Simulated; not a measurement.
# CH₆BCl₂N: a spread of methods and bases

How do the results and run time of CH₆BCl₂N respond when the settings are drawn wide?

Computed with an electronic-structure code, Gaussian basis. Level: the settings change from run to run.

### 1 The relaxed structure

The geometry comes from an earlier relaxation with PBE0-D4 in a triple-zeta def2 set; it is a stationary point, not always the lowest conformer.

SMILES `C[B-]([NH3+])(Cl)Cl`, 11 atoms, charge 0, spin multiplicity 1.

Atoms are counted from 1 here; the program's logs count them from 0.

Bond lengths: C1–B2 1.585 Å, C1–H6 1.092 Å, C1–H7 1.095 Å, C1–H8 1.095 Å, B2–N3 1.625 Å, B2–Cl4 1.853 Å, B2–Cl5 1.853 Å, N3–H9 1.017 Å, N3–H10 1.017 Å, N3–H11 1.017 Å. Angles: B2–C1–H6 109.7°, B2–C1–H7 112.3°, B2–C1–H8 112.3°, H6–C1–H7 106.9°, H6–C1–H8 106.9°, H7–C1–H8 108.4°, C1–B2–N3 109.8°, C1–B2–Cl4 113.8°, C1–B2–Cl5 113.8°, N3–B2–Cl4 103.0°, N3–B2–Cl5 103.0°, Cl4–B2–Cl5 112.2°, B2–N3–H9 109.0°, B2–N3–H10 110.6°, B2–N3–H11 110.6°, H9–N3–H10 108.6°, H9–N3–H11 108.6°, H10–N3–H11 109.6°.

As a file:

```
atom    x (Å)    y (Å)    z (Å)
  C1  -1.2124   0.2554   0.5708
  B2   0.0110   0.4155  -0.4248
  N3   1.1480  -0.6948  -0.0835
 Cl4  -0.4108   0.0520  -2.1922
 Cl5   0.9225   2.0180  -0.2377
  H6  -1.9752   1.0016   0.3405
  H7  -0.9204   0.4092   1.6153
  H8  -1.6905  -0.7265   0.4863
  H9   1.9263  -0.5813  -0.7287
 H10   1.4935  -0.5722   0.8650
 H11   0.7733  -1.6341  -0.1906
```

### 2 r2SCANh/aug-cc-pVTZ

Options: charge +1, multiplicity 2, D4 dispersion, high accuracy, the search for lower states set to full.

File in.yaml:

```yaml
crystal:
  periodic: [false, false, false]
  atoms:
    - {symbol: C, position_ang: [-1.212377, 0.255358, 0.570848]}
    - {symbol: B, position_ang: [0.011033, 0.415546, -0.424828]}
    - {symbol: N, position_ang: [1.148017, -0.694845, -0.083508]}
    - {symbol: Cl, position_ang: [-0.410789, 0.052032, -2.192188]}
    - {symbol: Cl, position_ang: [0.922468, 2.018010, -0.237700]}
    - {symbol: H, position_ang: [-1.975204, 1.001631, 0.340542]}
    - {symbol: H, position_ang: [-0.920395, 0.409158, 1.615262]}
    - {symbol: H, position_ang: [-1.690512, -0.726450, 0.486297]}
    - {symbol: H, position_ang: [1.926261, -0.581347, -0.728665]}
    - {symbol: H, position_ang: [1.493502, -0.572180, 0.865018]}
    - {symbol: H, position_ang: [0.773294, -1.634114, -0.190578]}
basis:
  gaussian: {orbitals: aug-cc-pVTZ}
total_charge: 1
magnetization: {spin_polarized: true, initial_magnetization: 1}
hamiltonian: {xc: {name: r2SCANh}, dispersion: d4}
accuracy: high
scf: {lower_state_search: full}
```

Command:

```
$ dft run in.yaml --threads 4 --pin off --events-out ev --progress --plain --max-ram 10444MiB
```

Log:

```text
Functional definition: r2SCANh
  name "r2SCANh"
  cite "Bursch, Neugebauer, Ehlert & Grimme, J. Chem. Phys. 156, 134105 (2022) doi:10.1063/5.0086040"
  cite "Furness, Kaplan, Ning, Perdew & Sun, J. Phys. Chem. Lett. 11, 8208 (2020) doi:10.1021/acs.jpclett.0c02405"
  cite "Furness, Kaplan, Ning, Perdew & Sun, J. Phys. Chem. Lett. 11, 9248 (2020) doi:10.1021/acs.jpclett.0c03077"
  parent r2scan
  parameter a = 0.1
  parameter k0 = 0.174
  parameter k1 = 0.065
  parameter a1 = 4.9479
  exchange = (1 - a)*r2scan_x(k0 = k0, k1 = k1, a1 = a1) + a*exact_x
  correlation = r2scan_c
5613 factors; integrals over basis functions are off by at most 3.9e-9 eV
mean field evaluation 1: about -28318.6879 eV, gradient 6.9e1 eV
mean field evaluation 2: about -28318.8129 eV, gradient 6.9e1 eV
mean field evaluation 4: about -28336.8197 eV, gradient 1.9e1 eV
mean field evaluation 8: about -28338.4756 eV, gradient 6.4e0 eV
mean field evaluation 16: about -28338.7611 eV, gradient 3.2e-1 eV
mean field evaluation 32: about -28338.8908 eV, gradient 1.4e-2 eV
mean field evaluation 64: about -28338.7575 eV, gradient 5.3e-1 eV
mean field evaluation 96: about -28319.5212 eV, gradient 6.7e1 eV
mean field evaluation 128: about -28338.8774 eV, gradient 2.6e-1 eV
mean field evaluation 160: about -28338.6751 eV, gradient 8.2e-1 eV
mean field evaluation 192: about -28338.8079 eV, gradient 8.3e-1 eV
mean field evaluation 224: about -28338.8908 eV, gradient 4.0e-6 eV
mean field -28338.89081018 eV, -1041.4350284840 hartree, gradient 2.8e-8 eV, S^2 0.754624; 13 other end points of the search recorded, 0 dependent functions left out
reference -28338.89081474 eV, -1041.4350286517 hartree; 29, 28 occupied and 347, 348 virtual orbitals, 5613 factors
Total energy: -28338.95412545 eV, -1041.4373552772 hartree
```

Run time: 6.4 min. Hardware: 4 threads of Arm Neoverse V2, shared host; peak memory 6.3 GiB.

⟨S²⟩ 0.755.

### 3 B97/def2-TZVP

This run has charge +1, multiplicity 2, restricted open-shell orbitals.

in.yaml, as its differences from that of step 2:

```diff
@@ -15,7 +15,5 @@
 basis:
-  gaussian: {orbitals: aug-cc-pVTZ}
+  gaussian: {orbitals: def2-TZVP}
 total_charge: 1
-magnetization: {spin_polarized: true, initial_magnetization: 1}
-hamiltonian: {xc: {name: r2SCANh}, dispersion: d4}
-accuracy: high
-scf: {lower_state_search: full}
+magnetization: {spin_polarized: false, initial_magnetization: 1}
+hamiltonian: {xc: {name: B97}}
```

Launched as before.

Log, shortened:

```text
Functional definition: B97
  name "B97"
  cite "Becke, J. Chem. Phys. 107, 8554 (1997) doi:10.1063/1.475007"
[...]
      + integral(e_c_pw_opposite_spin*poly(b97_u_opposite, cos0, cos1, cos2))
1294 factors; their error is unknown
[...]
mean field -28337.96378548 eV, -1041.4009609546 hartree, gradient 6.6e-6 eV, S^2 0.750000; 10 other end points of the search recorded, 0 dependent functions left out
reference -28337.96380964 eV, -1041.4009618424 hartree; 29, 28 occupied and 174, 175 virtual orbitals, 1294 factors
Total energy: -28337.96380964 eV, -1041.4009618424 hartree
```

Run time: 44 s. Hardware: 4 threads of Arm Neoverse V2, shared host; peak memory 1.1 GiB.

### 4 r2SCAN/def2-TZVPD

This run has the search for lower states set to full.

in.yaml, as its differences from that of step 3:

```diff
@@ -15,5 +15,4 @@
 basis:
-  gaussian: {orbitals: def2-TZVP}
-total_charge: 1
-magnetization: {spin_polarized: false, initial_magnetization: 1}
-hamiltonian: {xc: {name: B97}}
+  gaussian: {orbitals: def2-TZVPD}
+hamiltonian: {xc: {name: r2SCAN}}
+scf: {lower_state_search: full}
```

Launched as before.

Log:

```text
Functional definition: r2SCAN
  name "r2SCAN"
  cite "Furness, Kaplan, Ning, Perdew & Sun, J. Phys. Chem. Lett. 11, 8208 (2020) doi:10.1021/acs.jpclett.0c02405"
  cite "Furness, Kaplan, Ning, Perdew & Sun, J. Phys. Chem. Lett. 11, 9248 (2020) doi:10.1021/acs.jpclett.0c03077"
  parent r2scan
  parameter k0 = 0.174
  parameter k1 = 0.065
  parameter a1 = 4.9479
  exchange = r2scan_x(k0 = k0, k1 = k1, a1 = a1)
  correlation = r2scan_c
1384 factors; their error is unknown
mean field evaluation 1: about -28336.2794 eV, gradient 7.7e1 eV
mean field evaluation 2: about -28320.1063 eV, gradient 1.1e2 eV
mean field evaluation 4: about -28348.4419 eV, gradient 7.3e0 eV
mean field evaluation 8: about -28348.5404 eV, gradient 4.9e-1 eV
mean field evaluation 16: about -28348.5407 eV, gradient 6.4e-5 eV
mean field -28348.54071015 eV, -1041.7896557670 hartree, gradient 6.4e-5 eV, S^2 0.000000; 0 other end points of the search recorded, 0 dependent functions left out
reference -28348.54073636 eV, -1041.7896567302 hartree; 29, 29 occupied and 228, 228 virtual orbitals, 1384 factors
Total energy: -28348.54073636 eV, -1041.7896567302 hartree
```

Run time: 4.3 s. Hardware: 4 threads of Arm Neoverse V2, shared host; peak memory 0.41 GiB.

### 5 revPBE/cc-pVDZ

Set apart from the defaults: charge -1, multiplicity 2, density fitting with cc-pVTZ-jkfit, D3(BJ) with three-body dispersion.

in.yaml, as its differences from that of step 4:

```diff
@@ -15,4 +15,6 @@
 basis:
-  gaussian: {orbitals: def2-TZVPD}
-hamiltonian: {xc: {name: r2SCAN}}
-scf: {lower_state_search: full}
+  gaussian: {orbitals: cc-pVDZ, fitting: {mean_field: cc-pVTZ-jkfit}}
+total_charge: -1
+magnetization: {spin_polarized: true, initial_magnetization: 1}
+hamiltonian: {xc: {name: revPBE}, dispersion: d3bjatm}
+output: {forces: true}
```

Launched as before.

Log, shortened:

```text
Functional definition: revPBE
  name "revPBE"
  cite "Zhang & Yang, Phys. Rev. Lett. 80, 890 (1998) doi:10.1103/PhysRevLett.80.890"
  cite "Perdew, Burke & Ernzerhof, Phys. Rev. Lett. 77, 3865 (1996) doi:10.1103/PhysRevLett.77.3865"
[...]
659 factors; integrals over basis functions are off by at most 5.8e-2 eV
[...]
mean field -28342.60441795 eV, -1041.5715010524 hartree, gradient 4.6e-5 eV, S^2 0.750965; 0 other end points of the search recorded, 0 dependent functions left out
[...]
reference -28342.60446352 eV, -1041.5715027269 hartree; 30, 29 occupied and 78, 79 virtual orbitals, 659 factors
Total energy: -28343.32593683 eV, -1041.5980163821 hartree
Atom 0 at    -1.212377     0.255358     0.570848 Å, force    -0.020072     0.144390    -0.131534 eV/Å
Atom 1 at     0.011033     0.415546    -0.424828 Å, force     0.866047    -1.164304     0.580304 eV/Å
Atom 2 at     1.148017    -0.694845    -0.083508 Å, force    -1.654872     1.868283    -0.750337 eV/Å
Atom 3 at    -0.410789     0.052032    -2.192188 Å, force    -0.518438     0.132018    -0.984945 eV/Å
Atom 4 at     0.922468     2.018010    -0.237700 Å, force     0.145699     1.111344    -0.011411 eV/Å
Atom 5 at    -1.975204     1.001631     0.340542 Å, force    -0.727781     0.680923    -0.188467 eV/Å
Atom 6 at    -0.920395     0.409158     1.615262 Å, force     0.290009    -0.021353     0.538330 eV/Å
Atom 7 at    -1.690512    -0.726450     0.486297 Å, force    -0.103601    -0.601770    -0.038694 eV/Å
Atom 8 at     1.926261    -0.581347    -0.728665 Å, force     1.662646     0.025069    -1.159565 eV/Å
Atom 9 at     1.493502    -0.572180     0.865018 Å, force     0.787377     0.029190     2.182971 eV/Å
Atom 10 at     0.773294    -1.634114    -0.190578 Å, force    -0.727016    -2.203790    -0.036652 eV/Å
Dipole moment:    -0.139448     0.236820    -0.143074 e Å
```

Run time: 1.5 s. Hardware: 4 threads of Arm Neoverse V2, shared host.

Largest force 2.606 eV/Å, ⟨S²⟩ 0.751.

### 6 CAM-B3LYP/def2-SVPD

Set apart from the defaults: density fitting with cc-pVTZ-jkfit.

in.yaml, as its differences from that of step 5:

```diff
@@ -15,6 +15,4 @@
 basis:
-  gaussian: {orbitals: cc-pVDZ, fitting: {mean_field: cc-pVTZ-jkfit}}
-total_charge: -1
-magnetization: {spin_polarized: true, initial_magnetization: 1}
-hamiltonian: {xc: {name: revPBE}, dispersion: d3bjatm}
+  gaussian: {orbitals: def2-SVPD, fitting: {mean_field: cc-pVTZ-jkfit}}
+hamiltonian: {xc: {name: CAM-B3LYP}}
 output: {forces: true}
```

Same command.

Log, shortened:

```text
Functional definition: CAM-B3LYP
  name "CAM-B3LYP"
  cite "Yanai, Tew & Handy, Chem. Phys. Lett. 393, 51 (2004) doi:10.1016/j.cplett.2004.06.011"
  cite "Iikura, Tsuneda, Yanai & Hirao, J. Chem. Phys. 115, 3540 (2001) doi:10.1063/1.1383587"
  cite "Becke, Phys. Rev. A 38, 3098 (1988) doi:10.1103/PhysRevA.38.3098"
  cite "Lee, Yang & Parr, Phys. Rev. B 37, 785 (1988) doi:10.1103/PhysRevB.37.785"
  cite "Vosko, Wilk & Nusair, Can. J. Phys. 58, 1200 (1980) doi:10.1139/p80-159"
[...]
  # Exact exchange under (alpha + beta erf(omega r))/r, Becke's under what is left of 1/r.
[...]
659 factors; integrals over basis functions are off by at most 2.0e-1 eV
659 factors; integrals over basis functions are off by at most 7.9e-4 eV
[...]
mean field -28339.36857944 eV, -1041.4525861803 hartree, gradient 5.8e-5 eV, S^2 0.000000; 0 other end points of the search recorded, 0 dependent functions left out
[...]
Atom 1 at     0.011033     0.415546    -0.424828 Å, force     0.005186    -0.212281     0.209922 eV/Å
Atom 2 at     1.148017    -0.694845    -0.083508 Å, force    -0.161831     0.143809    -0.034238 eV/Å
Atom 3 at    -0.410789     0.052032    -2.192188 Å, force    -0.059496    -0.031776    -0.270507 eV/Å
Atom 4 at     0.922468     2.018010    -0.237700 Å, force     0.129471     0.246871     0.006467 eV/Å
Atom 5 at    -1.975204     1.001631     0.340542 Å, force    -0.147330     0.145281    -0.045636 eV/Å
Atom 6 at    -0.920395     0.409158     1.615262 Å, force     0.068424     0.029594     0.186757 eV/Å
Atom 7 at    -1.690512    -0.726450     0.486297 Å, force    -0.076542    -0.184154    -0.025747 eV/Å
Atom 8 at     1.926261    -0.581347    -0.728665 Å, force     0.151725     0.007900    -0.111455 eV/Å
Atom 9 at     1.493502    -0.572180     0.865018 Å, force     0.063034     0.017178     0.165901 eV/Å
Atom 10 at     0.773294    -1.634114    -0.190578 Å, force    -0.061533    -0.166520    -0.016714 eV/Å
Dipole moment:     0.551895    -0.966219     0.595428 e Å
```

It took 1.8 s on 4 threads of Arm Neoverse V2, shared host; peak memory 0.45 GiB.

Largest force 0.299 eV/Å, dipole 6.06 D.

[end of part 1 of 2]
